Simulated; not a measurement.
# C₂H₉PSi: reading failed and doubtful runs

3 inputs were typed for C₂H₉PSi. Each is run as it stands; the log then has to tell whether the result can be used.

Program: an electronic-structure code, Gaussian basis. Level of theory: the settings change from run to run. These are calculated values, not measurements.

## Step 1: The relaxed structure

The geometry comes from an earlier relaxation with PBE0-D4 in a triple-zeta def2 set; it is a stationary point, not always the lowest conformer.

13 atoms, charge 0, spin multiplicity 1.

Atoms are counted from 1 here; the program's logs count them from 0.

Bond lengths: C1–Si2 1.872 Å, C1–H5 1.092 Å, C1–H6 1.093 Å, C1–H7 1.093 Å, Si2–C3 1.872 Å, Si2–P4 2.261 Å, Si2–H8 1.492 Å, C3–H9 1.094 Å, C3–H10 1.093 Å, C3–H11 1.092 Å, P4–H12 1.421 Å, P4–H13 1.422 Å. Angles: Si2–C1–H5 111.1°, Si2–C1–H6 110.9°, Si2–C1–H7 110.6°, H5–C1–H6 108.0°, H5–C1–H7 108.1°, H6–C1–H7 107.9°, C1–Si2–C3 111.0°, C1–Si2–P4 108.1°, C1–Si2–H8 109.4°, C3–Si2–P4 113.4°, C3–Si2–H8 109.2°, P4–Si2–H8 105.6°, Si2–C3–H9 110.7°, Si2–C3–H10 110.7°, Si2–C3–H11 111.0°, H9–C3–H10 108.1°, H9–C3–H11 108.1°, H10–C3–H11 108.0° and more.

## Step 2: Attempt 1

File in.yaml:

```yaml
crystal:
  periodic: [false, false, false]
  atoms:
    - {symbol: C, position_ang: [-1.167475, 1.364900, -0.601838]}
    - {symbol: Si, position_ang: [-0.075545, -0.236545, -0.382364]}
    - {symbol: C, position_ang: [1.613034, -0.142247, -0.160052]}
    - {symbol: P, position_ang: [-1.218881, -1.375765, 1.245369]}
    - {symbol: H, position_ang: [-2.109793, 1.197114, -0.680472]}
    - {symbol: H, position_ang: [-0.925408, 1.834882, 0.315213]}
    - {symbol: H, position_ang: [-0.639604, 1.827535, -1.492566]}
    - {symbol: H, position_ang: [-0.459386, -1.121855, -1.664643]}
    - {symbol: H, position_ang: [1.994285, 0.457543, -1.019450]}
    - {symbol: H, position_ang: [1.704461, 0.422708, 0.852870]}
    - {symbol: H, position_ang: [2.054317, -1.058961, 0.010335]}
    - {symbol: H, position_ang: [-0.522544, -2.412820, 1.365509]}
    - {symbol: H, position_ang: [-0.597521, -0.706564, 2.318844]}
basis:
  gaussian: {orbitals: 6-31G}
total_charge: 1
magnetization: {spin_polarized: true, initial_magnetization: 2}
hamiltonian: {xc: {name: HSE06}}
```

Launch:

```console
$ dft run in.yaml --threads 4 --pin off --events-out ev --progress --plain --max-ram 10444MiB
```

What it wrote:

```text
Error: a molecule whose nuclei and cores have a total charge of 50 cannot have a net charge of 1 together with 2 unpaired electrons
```

Wall time 0.05 s (4 threads of AMD EPYC 9R45, shared host).

**Diagnosis.** The program refused the input. The number of unpaired electrons doesn't fit the electron count. Its coordinates are also moved off the relaxed structure (shortest distance 0.96 Å, against 1.09 Å), and have to be restored too. Cure: make charge and initial_magnetization agree: an even electron count takes an even number of unpaired electrons.

## Step 3: Attempt 2

File in.yaml:

```yaml
crystal:
  periodic: [false, false, false]
  atoms:
    - {symbol: C, position_ang: [-1.048742, 1.324561, -0.639721]}
    - {symbol: Si, position_ang: [-0.222867, -0.337640, -0.392325]}
    - {symbol: C, position_ang: [1.618582, -0.137887, -0.119263]}
    - {symbol: P, position_ang: [-1.272167, -1.395657, 1.308466]}
    - {symbol: H, position_ang: [-2.118319, 1.207652, -0.826712]}
    - {symbol: H, position_ang: [-0.926513, 1.956205, 0.244030]}
    - {symbol: H, position_ang: [-0.609645, 1.849682, -1.492011]}
    - {symbol: H, position_ang: [-0.451128, -1.189268, -1.595984]}
    - {symbol: H, position_ang: [2.084992, 0.356873, -0.975990]}
    - {symbol: H, position_ang: [1.814769, 0.465728, 0.770419]}
    - {symbol: H, position_ang: [2.101577, -1.107743, 0.017363]}
    - {symbol: H, position_ang: [-0.297821, -2.425848, 1.404115]}
    - {symbol: H, position_ang: [-0.652420, -0.601260, 2.312513]}
basis:
  gaussian: {orbitals: cc-pVDZ}
total_charge: 1
magnetization: {spin_polarized: true, initial_magnetization: 2}
hamiltonian: {xc: {name: B97}}
output: {forces: true}
```

The command is unchanged.

What it wrote:

```text
Error: a molecule whose nuclei and cores have a total charge of 50 cannot have a net charge of 1 together with 2 unpaired electrons
```

Run time: 0.05 s. Hardware: 4 threads of AMD EPYC 9R45, shared host.

**Diagnosis.** The program refused the input. The number of unpaired electrons doesn't fit the electron count. Fix: make charge and initial_magnetization agree: an even electron count takes an even number of unpaired electrons.

## Step 4: Attempt 3

File in.yaml:

```yaml
crystal:
  periodic: [false, false, false]
  atoms:
    - {symbol: C, position_ang: [-2.021002, 2.573918, -1.159455]}
    - {symbol: Si, position_ang: [-0.442874, -0.615836, -0.703497]}
    - {symbol: C, position_ang: [3.119069, -0.244224, -0.261265]}
    - {symbol: P, position_ang: [-2.452275, -2.638916, 2.491461]}
    - {symbol: H, position_ang: [-3.977550, 2.223322, -1.575232]}
    - {symbol: H, position_ang: [-1.748006, 3.663021, 0.485317]}
    - {symbol: H, position_ang: [-1.121029, 3.521045, -2.835199]}
    - {symbol: H, position_ang: [-0.870704, -2.225169, -3.071453]}
    - {symbol: H, position_ang: [3.917588, 0.749503, -1.801502]}
    - {symbol: H, position_ang: [3.524780, 0.891100, 1.453838]}
    - {symbol: H, position_ang: [4.025658, -2.102416, 0.074395]}
    - {symbol: H, position_ang: [-0.515080, -4.609818, 2.648756]}
    - {symbol: H, position_ang: [-1.215878, -1.080173, 4.351290]}
basis:
  gaussian: {orbitals: STO-3G}
hamiltonian: {xc: {name: PBE}, dispersion: d3bj}
accuracy: high
```

Launched as before.

What it wrote:

```text
Functional definition: PBE
  name "PBE"
  cite "Perdew, Burke & Ernzerhof, Phys. Rev. Lett. 77, 3865 (1996) doi:10.1103/PhysRevLett.77.3865"
  parent pbe
  parameter kappa = 0.804
  parameter beta = 0.06672455060314922
  exchange = pbe_x(kappa = kappa, mu = beta*pi^2/3)
  correlation = pbe_c(beta = beta)
599 factors; integrals over basis functions are off by at most 1.7e-8 eV
mean field evaluation 1: about -19045.2646 eV, gradient 6.6e1 eV
mean field evaluation 2: about -18782.3841 eV, gradient 9.3e1 eV
mean field evaluation 4: about -18491.3266 eV, gradient 4.1e1 eV
mean field evaluation 8: about -19097.8040 eV, gradient 1.3e1 eV
mean field evaluation 16: about -19099.9201 eV, gradient 5.6e-6 eV
mean field evaluation 32: about -19087.9045 eV, gradient 1.3e1 eV
mean field evaluation 64: about -19098.7236 eV, gradient 9.0e0 eV
mean field evaluation 96: about -19098.1816 eV, gradient 3.5e0 eV
mean field -19099.92013747 eV, -701.9091186612 hartree, gradient 2.7e-8 eV, S^2 0.000000; 4 other end points of the search recorded, 0 dependent functions left out
reference -19099.92014216 eV, -701.9091188336 hartree; 25, 25 occupied and 12, 12 virtual orbitals, 599 factors
Total energy: -19100.14302178 eV, -701.9173095084 hartree
```

Run time: 1.6 s. Hardware: 4 threads of AMD EPYC 9R45, shared host.

Diagnosis: The run converged, but a converged run isn't a right one. The coordinates are in bohr but typed as ångström. The shortest distance is 1.99 Å (C1–H6), against 1.09 Å in the relaxed molecule. Its energy is no property of the relaxed molecule. To mend it, take the coordinates from the file in ångström.

## Step 5: How the tries ended

```tsv
attempt	level	ended	cause	time
1	HSE06/6-31G	refused	the number of unpaired electrons doesn't fit the electron count	0.05 s
2	B97/cc-pVDZ	refused	the number of unpaired electrons doesn't fit the electron count	0.05 s
3	PBE/STO-3G	converged	the coordinates are in bohr but typed as ångström	1.6 s
```

2 refused, 1 converged. A refusal costs next to no computing time. The dangerous case is the input that converges on a wrong geometry, charge, spin, basis or grid: often only a look at the input shows it.
